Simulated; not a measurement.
# TiGeSb: one candidate structure, part 2 of 2

Where does TiGeSb go from the start given, structure reported for this formula (P4/nmm, No. 129)?

DFT PBE, scalar-relativistic, plane waves, PAW. Earlier steps stand in the parts before.

## 3. The relaxation

Input file input.yaml:

```yaml
crystal:
  lattice:
    - [3.7022, 0.0, 0.0]
    - [0.0, 3.7022, 0.0]
    - [0.0, 0.0, 8.2137]
  atoms:
    - { symbol: Ti, position: [0.5, 0.0, 0.24875] }
    - { symbol: Ti, position: [0.0, 0.5, 0.75125] }
    - { symbol: Ge, position: [0.0, 0.0, 0.0] }
    - { symbol: Ge, position: [0.5, 0.5, 0.0] }
    - { symbol: Sb, position: [0.5, 0.0, 0.61556] }
    - { symbol: Sb, position: [0.0, 0.5, 0.38444] }
basis:
  ecutwfc: 420
kpoints:
  mp_grid: { grid: [10, 10, 6] }
hamiltonian:
  xc: pbe
scf:
  occupations: { method: gaussian, width: 0.1 }
output:
  forces: true
  stress: true
  eigenvalues: true
relax:
  adjacent_minimum: "off"
  f_tol: 0.01
  max_steps: 80
  cell: { stress_tol: 0.05 }
```

Started as:

```sh
$ dft run input.yaml --threads 1 --pin off --max-ram 2560MiB --backend cpu --events-out ev --progress --plain --runs-dir out
```

What it wrote:

```text
Warning: RAYON_NUM_THREADS=1 ignored (pool sized by the plan → 1); use --threads N
Engine: dft, aarch64-unknown-linux-gnu
Pseudopotentials: kind: paw
Pseudopotential: Ti, paw, valence charge 12, recommended cutoff 420 eV (normal), Ti.paw
Pseudopotential: Ge, paw, valence charge 14, recommended cutoff 420 eV (normal), Ge.paw
Pseudopotential: Sb, paw, valence charge 15, recommended cutoff 420 eV (normal), Sb.paw
Functional definition: PBE
  parameter kappa = 0.804
  parameter beta = 0.06672455060314922
  exchange = pbe_x(kappa = kappa, mu = beta*pi^2/3)
  correlation = pbe_c(beta = beta)
Crystal: 6 atoms, lattice volume = 112.579 Å³
Basis set: ecut = 420 eV, 2203 PW (Γ), exchange–correlation on 50×50×120 points (8 copies of the dense FFT grid, shifted against one another)
Bands: 50, of which v1, the nominal top of the filled ones, is band 41 counted from 1 (40 counted from 0)
Symmetry: 16 space group operations
Space group: P4/nmm (ITA 129), of the structure as read, at distance tolerance 4.8e-5 Å
k-points: 84 of 600
Non-local potential: Ti, projectors of the file, l = 0: 3, l = 1: 2, l = 2: 3, l = 3: 1
Non-local potential: Ge, projectors of the file, l = 0: 2, l = 1: 2, l = 2: 3, l = 3: 1
Non-local potential: Sb, projectors of the file, l = 0: 2, l = 1: 2, l = 2: 2, l = 3: 2
PAW form: soft (Blöchl's): semilocal exchange-correlation on the pseudo side does not see the compensation charge
PAW one-centre angular grid: Ti, 590 points (default); XC on 64 Gauss nodes
PAW one-centre angular grid: Ge, 590 points (default); XC on 64 Gauss nodes
PAW one-centre angular grid: Sb, 590 points (default); XC on 64 Gauss nodes
Initial density: superposition of atomic densities (neutral atoms: chi_scale 0, normalization atom), corrected by the library's trained network
Initial wavefunctions: pseudopotential atomic-orbital guess
Functional: x = pbe(κ = 0.804, μ = 0.2195149727645171), c = pbe(β = 0.06672455060314922)
SCF iter   1: F=—  HF=-26560.834180 eV  |F-HF|=—  |Δ(HF+E_count)|=         —  Δρ=3.22e-3  dr2=2.52e-2  ethr=1.77e-3  ⟨swp⟩=6.3  Hψ=17361  notcnv=0  defer=18
preconditioner: auto → Kerker (q_TF=auto, 2.588 Å⁻¹)  [metal: Δε(μ)=0.028 eV  Ē_g=6.497 eV  σ=0.100 eV  W_gap=0.16  n_scr=38 (ndim 8)  ℏωp=17.8 eV  f_vac=0.000  D(μ)=2.60/eV (n_scr^D=16)]
SCF iter   2: F=—  HF=-26560.834055 eV  |F-HF|=—  |Δ(HF+E_count)|=   1.25e-4  Δρ=1.93e-3  dr2=1.25e-2  ethr=3.07e-5  ⟨swp⟩=1.0  Hψ=4872  notcnv=0  defer=20
SCF iter   3: F=—  HF=-26560.833407 eV  |F-HF|=—  |Δ(HF+E_count)|=   6.47e-4  Δρ=4.25e-4  dr2=1.14e-3  ethr=1.52e-5  ⟨swp⟩=2.0  Hψ=4787  notcnv=0  defer=20
SCF iter   4: F=—  HF=-26560.833275 eV  |F-HF|=—  |Δ(HF+E_count)|=   1.33e-4  Δρ=2.23e-4  dr2=9.24e-5  ethr=1.39e-6  ⟨swp⟩=2.0  Hψ=5920  notcnv=0  defer=20
SCF iter   5: F=—  HF=-26560.833217 eV  |F-HF|=—  |Δ(HF+E_count)|=   5.75e-5  Δρ=1.13e-4  dr2=2.28e-5  ethr=1.13e-7  ⟨swp⟩=2.0  Hψ=5894  notcnv=0  defer=20
SCF iter   6: F=—  HF=-26560.833220 eV  |F-HF|=—  |Δ(HF+E_count)|=   2.71e-6  Δρ=2.48e-5  dr2=1.08e-6  ethr=2.78e-8  ⟨swp⟩=2.0  Hψ=4734  notcnv=0  defer=20
SCF iter   7: F=-26560.833220 eV  HF=-26560.833220 eV  |F-HF|=7.41e-9  |Δ(HF+E_count)|=   3.64e-8  Δρ=8.68e-6  dr2=8.76e-8  ethr=1.22e-10  ⟨swp⟩=7.9  Hψ=19898  notcnv=0
SCF 1 converged in 7 iterations: F = -26560.833220 eV  dr2 = 8.76e-8
relax step   1: F+E_penalty+E_count = -26560.83321995 eV  Δ(F+E_penalty+E_count) = +0.000e0 eV  max|allowed force component| = 1.096e-1 eV/Å  Δτ_max = 0.0000 Å  P = +1.925 GPa  Ω = 112.579 Å³  (7 SCF iters, dr2 threshold 1.00e-7 eV, accepted)
Crystal: 6 atoms, lattice volume = 116.740 Å³
Basis set: ecut = 420 eV, 2299 PW (Γ), exchange–correlation on 50×50×120 points (8 copies of the dense FFT grid, shifted against one another)
Initial density: handed on by an earlier stage of this run
Initial wavefunctions: those handed on with the density
iter 1 solved again at ethr=7.33e-5 eV; its pass at ethr=3.10e-3 eV (dr2=6.01e-2 eV) is discarded
SCF iter   1: F=—  HF=-26560.836758 eV  |F-HF|=—  |Δ(HF+E_count)|=         —  Δρ=4.42e-3  dr2=5.99e-2  ethr=7.33e-5  ⟨swp⟩=1.1  Hψ=21407  notcnv=0
preconditioner: auto → Kerker (q_TF=auto, 2.572 Å⁻¹)  [metal: Δε(μ)=0.022 eV  Ē_g=6.329 eV  σ=0.100 eV  W_gap=0.13  n_scr=38 (ndim 8)  ℏωp=17.5 eV  f_vac=0.000  D(μ)=3.04/eV (n_scr^D=16)]
SCF iter   2: F=—  HF=-26560.831127 eV  |F-HF|=—  |Δ(HF+E_count)|=   5.63e-3  Δρ=2.34e-3  dr2=2.11e-2  ethr=7.31e-5  ⟨swp⟩=1.7  Hψ=4297  notcnv=0
SCF iter   3: F=—  HF=-26560.828090 eV  |F-HF|=—  |Δ(HF+E_count)|=   3.04e-3  Δρ=6.02e-4  dr2=1.83e-3  ethr=2.58e-5  ⟨swp⟩=2.0  Hψ=4549  notcnv=0
SCF iter   4: F=—  HF=-26560.827856 eV  |F-HF|=—  |Δ(HF+E_count)|=   2.34e-4  Δρ=2.75e-4  dr2=2.67e-4  ethr=2.24e-6  ⟨swp⟩=2.0  Hψ=6099  notcnv=0
SCF iter   5: F=—  HF=-26560.827790 eV  |F-HF|=—  |Δ(HF+E_count)|=   6.52e-5  Δρ=1.10e-4  dr2=5.54e-5  ethr=3.26e-7  ⟨swp⟩=2.0  Hψ=5734  notcnv=0
SCF iter   6: F=—  HF=-26560.827785 eV  |F-HF|=—  |Δ(HF+E_count)|=   5.25e-6  Δρ=3.47e-5  dr2=3.05e-6  ethr=6.75e-8  ⟨swp⟩=2.0  Hψ=4815  notcnv=0
SCF iter   7: F=-26560.827784 eV  HF=-26560.827785 eV  |F-HF|=2.04e-7  |Δ(HF+E_count)|=   5.00e-7  Δρ=1.08e-5  dr2=1.99e-7  ethr=7.32e-10  ⟨swp⟩=6.8  Hψ=16134  notcnv=0
SCF 2 converged in 7 iterations: F = -26560.827784 eV  dr2 = 1.99e-7
relax step   2: F+E_penalty+E_count = -26560.82778448 eV  Δ(F+E_penalty+E_count) = +5.435e-3 eV  max|allowed force component| = 2.092e-1 eV/Å  Δτ_max = 0.0333 Å  P = -1.507 GPa  Ω = 116.740 Å³  energy of the carried Pulay correction = -9.573e-4 eV  (7 SCF iters, dr2 threshold 6.00e-7 eV, rejected (line search))
Crystal: 6 atoms, lattice volume = 114.870 Å³
Basis set: ecut = 420 eV, 2219 PW (Γ), exchange–correlation on 50×50×120 points (8 copies of the dense FFT grid, shifted against one another)
iter 1 solved again at ethr=2.41e-5 eV; its pass at ethr=3.10e-3 eV (dr2=1.97e-2 eV) is discarded
SCF iter   1: F=—  HF=-26560.849821 eV  |F-HF|=—  |Δ(HF+E_count)|=         —  Δρ=2.32e-3  dr2=2.01e-2  ethr=2.41e-5  ⟨swp⟩=1.5  Hψ=18645  notcnv=0
preconditioner: auto → Kerker (q_TF=auto, 2.579 Å⁻¹)  [metal: Δε(μ)=0.030 eV  Ē_g=6.357 eV  σ=0.100 eV  W_gap=0.17  n_scr=38 (ndim 8)  ℏωp=17.7 eV  f_vac=0.000  D(μ)=2.77/eV (n_scr^D=16)]
SCF iter   2: F=—  HF=-26560.848171 eV  |F-HF|=—  |Δ(HF+E_count)|=   1.65e-3  Δρ=1.33e-3  dr2=8.77e-3  ethr=2.41e-5  ⟨swp⟩=1.0  Hψ=4203  notcnv=0
SCF iter   3: F=—  HF=-26560.846988 eV  |F-HF|=—  |Δ(HF+E_count)|=   1.18e-3  Δρ=3.28e-4  dr2=6.96e-4  ethr=1.07e-5  ⟨swp⟩=2.0  Hψ=4597  notcnv=0
SCF iter   4: F=—  HF=-26560.846904 eV  |F-HF|=—  |Δ(HF+E_count)|=   8.44e-5  Δρ=1.54e-4  dr2=8.97e-5  ethr=8.49e-7  ⟨swp⟩=2.0  Hψ=6096  notcnv=0
SCF iter   5: F=—  HF=-26560.846870 eV  |F-HF|=—  |Δ(HF+E_count)|=   3.37e-5  Δρ=6.31e-5  dr2=1.59e-5  ethr=1.09e-7  ⟨swp⟩=2.0  Hψ=5916  notcnv=0
SCF iter   6: F=—  HF=-26560.846866 eV  |F-HF|=—  |Δ(HF+E_count)|=   4.19e-6  Δρ=1.92e-5  dr2=8.00e-7  ethr=1.94e-8  ⟨swp⟩=2.0  Hψ=4851  notcnv=0
SCF iter   7: F=—  HF=-26560.846867 eV  |F-HF|=—  |Δ(HF+E_count)|=   1.18e-6  Δρ=5.40e-6  dr2=4.79e-8  ethr=9.75e-10  ⟨swp⟩=2.2  Hψ=5558  notcnv=0
SCF iter   8: F=—  HF=-26560.846867 eV  |F-HF|=—  |Δ(HF+E_count)|=   1.54e-9  Δρ=1.85e-6  dr2=3.99e-9  ethr=5.84e-11  ⟨swp⟩=2.0  Hψ=6944  notcnv=0
SCF iter   9: F=—  HF=-26560.846867 eV  |F-HF|=—  |Δ(HF+E_count)|=  2.07e-10  Δρ=4.58e-7  dr2=3.19e-10  ethr=4.86e-12  ⟨swp⟩=2.0  Hψ=6975  notcnv=0
SCF iter  10: F=-26560.846867 eV  HF=-26560.846867 eV  |F-HF|=3.64e-12  |Δ(HF+E_count)|=  3.64e-12  Δρ=9.66e-8  dr2=1.07e-11  ethr=1.00e-12  ⟨swp⟩=4.9  Hψ=12912  notcnv=0
SCF 3 converged in 10 iterations: F = -26560.846867 eV  dr2 = 1.07e-11
relax step   3: F+E_penalty+E_count = -26560.84686721 eV  Δ(F+E_penalty+E_count) = -1.365e-2 eV  max|allowed force component| = 1.346e-2 eV/Å  Δτ_max = 0.0098 Å  P = -0.115 GPa  Ω = 114.870 Å³  energy of the carried Pulay correction = -5.313e-4 eV  (10 SCF iters, accepted)
Crystal: 6 atoms, lattice volume = 114.727 Å³
iter 1 solved again at ethr=2.08e-7 eV; its pass at ethr=3.10e-3 eV (dr2=1.71e-4 eV) is discarded
SCF iter   1: F=—  HF=-26560.847039 eV  |F-HF|=—  |Δ(HF+E_count)|=         —  Δρ=2.03e-4  dr2=1.70e-4  ethr=2.08e-7  ⟨swp⟩=2.0  Hψ=17362  notcnv=0
preconditioner: auto → Kerker (q_TF=auto, 2.580 Å⁻¹)  [metal: Δε(μ)=0.034 eV  Ē_g=6.380 eV  σ=0.100 eV  W_gap=0.19  n_scr=38 (ndim 8)  ℏωp=17.7 eV  f_vac=0.000  D(μ)=2.76/eV (n_scr^D=16)]
SCF iter   2: F=—  HF=-26560.847032 eV  |F-HF|=—  |Δ(HF+E_count)|=   6.87e-6  Δρ=1.13e-4  dr2=7.50e-5  ethr=2.08e-7  ⟨swp⟩=1.1  Hψ=4213  notcnv=0
SCF iter   3: F=—  HF=-26560.847002 eV  |F-HF|=—  |Δ(HF+E_count)|=   3.09e-5  Δρ=2.29e-5  dr2=5.62e-6  ethr=9.15e-8  ⟨swp⟩=2.0  Hψ=4580  notcnv=0
SCF iter   4: F=—  HF=-26560.847001 eV  |F-HF|=—  |Δ(HF+E_count)|=   6.90e-7  Δρ=9.52e-6  dr2=3.24e-7  ethr=6.85e-9  ⟨swp⟩=2.0  Hψ=4771  notcnv=0
iter 5 did not close the SCF: its close was put off for the readings that it lacked (scf_convergence_deferred on its scf_iter line)
SCF iter   5: F=-26560.847001 eV  HF=-26560.847001 eV  |F-HF|=4.83e-8  |Δ(HF+E_count)|=   2.69e-8  Δρ=4.23e-6  dr2=2.77e-8  ethr=3.95e-10  ⟨swp⟩=2.0  Hψ=6124  notcnv=0
SCF iter   6: F=-26560.847001 eV  HF=-26560.847001 eV  |F-HF|=6.42e-9  |Δ(HF+E_count)|=   1.82e-8  Δρ=1.77e-6  dr2=8.80e-9  ethr=3.37e-11  ⟨swp⟩=2.0  Hψ=13059  notcnv=0
SCF 4 converged in 6 iterations: F = -26560.847001 eV  dr2 = 8.80e-9
relax step   4: F+E_penalty+E_count = -26560.84700077 eV  Δ(F+E_penalty+E_count) = -1.336e-4 eV  max|allowed force component| = 5.206e-3 eV/Å  Δτ_max = 0.0007 Å  P = +0.005 GPa  Ω = 114.727 Å³  energy of the carried Pulay correction = -4.985e-4 eV  (6 SCF iters, dr2 threshold 1.24e-7 eV, accepted)
Initial wavefunctions: pseudopotential atomic-orbital guess (no wavefunctions were taken with the density)
iter 1 solved again at ethr=1.78e-8 eV; its pass at ethr=3.10e-3 eV (dr2=1.46e-5 eV) is discarded
SCF iter   1: F=—  HF=-26560.846614 eV  |F-HF|=—  |Δ(HF+E_count)|=         —  Δρ=4.19e-4  dr2=4.23e-6  ethr=1.78e-8  ⟨swp⟩=3.9  Hψ=27349  notcnv=0
preconditioner: auto → Kerker (q_TF=auto, 2.580 Å⁻¹)  [metal: Δε(μ)=0.036 eV  Ē_g=6.381 eV  σ=0.100 eV  W_gap=0.20  n_scr=38 (ndim 8)  ℏωp=17.7 eV  f_vac=0.000  D(μ)=2.76/eV (n_scr^D=16)]
SCF iter   2: F=—  HF=-26560.847256 eV  |F-HF|=—  |Δ(HF+E_count)|=   6.42e-4  Δρ=2.13e-4  dr2=1.11e-6  ethr=5.15e-9  ⟨swp⟩=1.0  Hψ=4200  notcnv=0
SCF iter   3: F=—  HF=-26560.847481 eV  |F-HF|=—  |Δ(HF+E_count)|=   2.25e-4  Δρ=5.00e-6  dr2=7.36e-9  ethr=1.35e-9  ⟨swp⟩=1.0  Hψ=4200  notcnv=0
SCF iter   4: F=—  HF=-26560.847481 eV  |F-HF|=—  |Δ(HF+E_count)|=   4.71e-8  Δρ=1.00e-6  dr2=2.27e-9  ethr=8.98e-12  ⟨swp⟩=2.0  Hψ=6132  notcnv=0
SCF iter   5: F=—  HF=-26560.847481 eV  |F-HF|=—  |Δ(HF+E_count)|=  2.40e-10  Δρ=4.00e-7  dr2=7.21e-10  ethr=2.77e-12  ⟨swp⟩=1.0  Hψ=4200  notcnv=0
SCF iter   6: F=-26560.847481 eV  HF=-26560.847481 eV  |F-HF|=3.64e-11  |Δ(HF+E_count)|=  7.28e-12  Δρ=1.05e-7  dr2=4.74e-11  ethr=1.00e-12  ⟨swp⟩=3.7  Hψ=14635  notcnv=0
SCF 5 converged in 6 iterations: F = -26560.847481 eV  dr2 = 4.74e-11
relax step   5: F+E_penalty+E_count = -26560.84748084 eV  Δ(F+E_penalty+E_count) = -4.801e-4 eV  max|allowed force component| = 5.201e-3 eV/Å  Δτ_max = 0.0000 Å  P = +0.003 GPa  Ω = 114.727 Å³  stress off target by 2.38e-2 GPa  SCF on the basis re-selected at this cell (its energy is not comparable with the rows above)  (6 SCF iters)
basis re-selected at this cell: Δ(F+E_penalty+E_count) = -4.801e-4 eV, ΔP = -0.003 GPa vs the last step (what re-selecting the basis moved, of the pressure what is left beyond the Pulay correction that the steps carried, after the strain that the cell walked since its last selection, with what the two solves' SCF thresholds leave and, on support functions, any second-order correction that the steps lacked; it is no measure of the basis error at this ecutwfc). This SCF's stress stands 2.38e-2 GPa from its target on what of the cell is left free (relax.cell.stress_tol is 5.00e-2 GPa) and its largest allowed force component is 5.20e-3 eV/Å (relax.f_tol is 1.00e-2 eV/Å): within both
SCF converged after 6 iterations
Free energy (F): -26560.847481 eV
Harris-Foulkes:  -26560.847481 eV  (|F-HF|=3.64e-11)
Internal energy: -26560.833701 eV  (E = F + TS)
E sigma→0 (E₀):  -26560.840591 eV
Entropy (-TS):   -0.013780 eV (-2.297 meV/atom)
Fermi energy:    13.093896 eV
--- Per-component energies (eV) ---
  E_band       = -716.558087
  E_kinetic    = 1186.440486
  E_local      = -8683.429087  (includes V_loc(G=0)·N_el)
  E_nonlocal   = 1580.859763
  E_hartree    = 3865.919414
  E_xc         = -626.385872
  E_vxc        = -570.601957  (∫ρ·V_xc dr)
  E_paw        = -15288.799951  (= ΣΔE_a)
  E_vpaw       = -1961.667061  (= ΣTr[D̂ρ^β])
  E_aug_tail   = 0.000869  (compensation charges beyond the density's cutoff)
  E_ewald      = -8595.439323
  E_smearing   = -0.013780  (= −TS)
  E_closure    = 0.000000  (closes the sum)
  Σ components = -26560.847481   (vs F -26560.847481, Δ=0.00e0)
--- Forces (eV/Å), atoms counted from 1 ---
  atom   1  Ti     0.00000000     0.00000000     0.00203166
  atom   2  Ti    -0.00000000    -0.00000000    -0.00203166
  atom   3  Ge     0.00000000     0.00000000     0.00000000
  atom   4  Ge    -0.00000000    -0.00000000    -0.00000000
  atom   5  Sb    -0.00000000     0.00000000    -0.00520127
  atom   6  Sb     0.00000000    -0.00000000     0.00520127
  max |Σ_I F_I| component: 7.81e-18 eV/Å
--- Stress (GPa, compression-positive) ---
       -0.007846      -0.000000       0.000000
       -0.000000      -0.007846      -0.000000
        0.000000      -0.000000       0.023823
  P = ⅓ Tr σ = 0.0027 GPa (0.027 kbar)
--- Band table (eV; the first three rows and the last of 84) ---
  k-point 0: bands = ["-43.6966", "-43.6964", "-19.9773", "-19.9761", "-19.9761", "-19.9757", "-19.9757", "-19.9744", "-15.5188", "-15.5162", "-15.5162", "-15.5131", "-15.5053", "-15.4816", "-15.4678", "-15.4600", "-15.4582", "-15.4582", "-11.3351", "-11.2330", "-11.1124", "-11.0944", "-11.0944", "-11.0305", "-11.0045", "-11.0045", "-10.9566", "-10.9336", "0.7448", "1.9953", "4.1198", "9.7576", "9.7693", "9.9002", "10.8139", "10.8139", "11.8151", "11.8151", "12.0690", "13.4100", "13.6056", "13.6056", "13.8846", "14.2961", "14.3392", "14.5744", "15.7947", "15.7947", "16.3021", "16.5911"]
  k-point 1: bands = ["-43.6966", "-43.6964", "-19.9774", "-19.9761", "-19.9761", "-19.9757", "-19.9757", "-19.9743", "-15.5189", "-15.5162", "-15.5162", "-15.5131", "-15.5053", "-15.4816", "-15.4679", "-15.4600", "-15.4582", "-15.4582", "-11.3351", "-11.2330", "-11.1124", "-11.0944", "-11.0944", "-11.0305", "-11.0045", "-11.0045", "-10.9566", "-10.9336", "0.7968", "1.8589", "4.2877", "8.9534", "9.7610", "10.7557", "10.8181", "10.8181", "11.7882", "11.7882", "12.0386", "13.4840", "13.7011", "13.7011", "13.9445", "14.2985", "14.3214", "14.3368", "15.5377", "15.5377", "16.3650", "16.8155"]
  k-point 2: bands = ["-43.6965", "-43.6965", "-19.9774", "-19.9761", "-19.9761", "-19.9757", "-19.9757", "-19.9742", "-15.5188", "-15.5162", "-15.5162", "-15.5131", "-15.5053", "-15.4816", "-15.4679", "-15.4600", "-15.4582", "-15.4582", "-11.3351", "-11.2330", "-11.1124", "-11.0944", "-11.0944", "-11.0305", "-11.0045", "-11.0045", "-10.9566", "-10.9336", "0.9436", "1.5707", "4.6218", "8.2598", "9.7679", "10.8269", "10.8269", "11.5746", "11.7373", "11.7373", "11.9815", "13.5693", "13.9120", "13.9365", "13.9365", "14.0639", "14.3046", "14.3306", "15.1187", "15.1187", "16.3376", "17.1295"]
  k-point 83: bands = ["-43.6931", "-43.6931", "-20.0066", "-20.0066", "-20.0050", "-20.0050", "-19.9702", "-19.9702", "-15.5298", "-15.5298", "-15.5059", "-15.5059", "-15.4780", "-15.4780", "-15.4544", "-15.4544", "-15.4473", "-15.4473", "-11.2146", "-11.2146", "-11.1127", "-11.1127", "-11.1081", "-11.1081", "-10.9959", "-10.9959", "-10.9595", "-10.9595", "4.7120", "4.7120", "5.4183", "5.4183", "7.7966", "7.7966", "8.3139", "8.3139", "11.3608", "11.3608", "11.4915", "11.4915", "11.5514", "11.5514", "14.8007", "14.8007", "14.9859", "14.9859", "15.9451", "15.9451", "16.0187", "16.0187"]
--- Relaxed structure (4 steps of the walk, 3 accepted, 1 SCFs on fresh bases) ---
  F+E_penalty+E_count = -26560.84748084 eV   max|allowed force component| = 5.201e-3 eV/Å   (the final SCF, on the basis selected at the relaxed cell)
  cell:  # Å, volume = 114.7270 Å³
    - [3.7277096785521286, -1.9381176847352887e-34, 3.6916527328291213e-34]
    - [1.0152045015280085e-34, 3.7277096785521286, 1.5689524114523766e-34]
    - [8.190299835675693e-34, 3.48087743016217e-34, 8.256224984337784]
  atoms:
    - { symbol: Ti, position: [0.5, 4.6602351084406527e-35, 0.2475027116420126] }
    - { symbol: Ti, position: [-2.3924346516006384e-34, 0.5, 0.7524972883579876] }
    - { symbol: Ge, position: [6.613740639362579e-34, -7.044541442991686e-35, 3.51997978169971e-20] }
    - { symbol: Ge, position: [0.5, 0.5, 3.5199797816997094e-20] }
    - { symbol: Sb, position: [0.5, 2.0591736525667992e-35, 0.6166426534998638] }
    - { symbol: Sb, position: [-4.522053718597356e-34, 0.5, 0.38335734650013625] }
```

Wall time 2.9 min (1 thread of Arm Neoverse V1, shared host); peak memory 0.63 GiB.

Relaxation path:

| step | energy from step 1 (eV/cell) | largest force component (eV/Å) | pressure (GPa) | volume (Å³) |
| --- | --- | --- | --- | --- |
| 1 | 0.0000 | 0.1096 | 1.92 | 112.58 |
| 2 | 0.0054 | 0.2092 | -1.51 | 116.74 |
| 3 | -0.0136 | 0.0135 | -0.11 | 114.87 |
| 4 | -0.0138 | 0.0052 | 0.01 | 114.73 |
| 5 | -0.0143 | 0.0052 | 0.00 | 114.73 |

Step 1 is the start. Step 5 repeats the geometry before it on a plane-wave basis chosen anew for that cell, so its energy need not be comparable with the rows above. Step 2 was tried and not accepted.

|  | before | after | change |
| --- | --- | --- | --- |
| a (Å) | 3.702 | 3.728 | +0.7 % |
| b (Å) | 3.702 | 3.728 | +0.7 % |
| c (Å) | 8.214 | 8.256 | +0.5 % |
| volume (Å³/atom) | 18.76 | 19.12 | +1.9 % |
| shortest distance (Å) | 2.618 | 2.636 | +0.7 % |
| space group (0.01 Å) | P4/nmm | P4/nmm | same |

Forces and stress were held to the start's 16 operations: a distortion of lower symmetry was not tested.

## 4. Results

The summary covers parts 1 to 2. Changes of volume or cell count from the first structure of part 1.

Formation energies count from the elements, computed with the same settings in runs not shown here.

```
                          quantity                                                                      value
                              cell  a = 3.728 Å, b = 3.728 Å, c = 8.256 Å, α = 90.00°, β = 90.00°, γ = 90.00°
                       space group                                                           P4/nmm (No. 129)
                            volume                                                              19.12 Å³/atom
                   gap on the mesh                                                               none (metal)
formation energy from the elements                                                             -0.428 eV/atom
```

The space group stayed P4/nmm, and from the first guess the volume went from 18.76 to 19.12 Å³/atom. With -0.43 eV/atom it lies under the elements, which doesn't yet make it stable against other compounds of them. Spin-orbit coupling is left out for Sb.
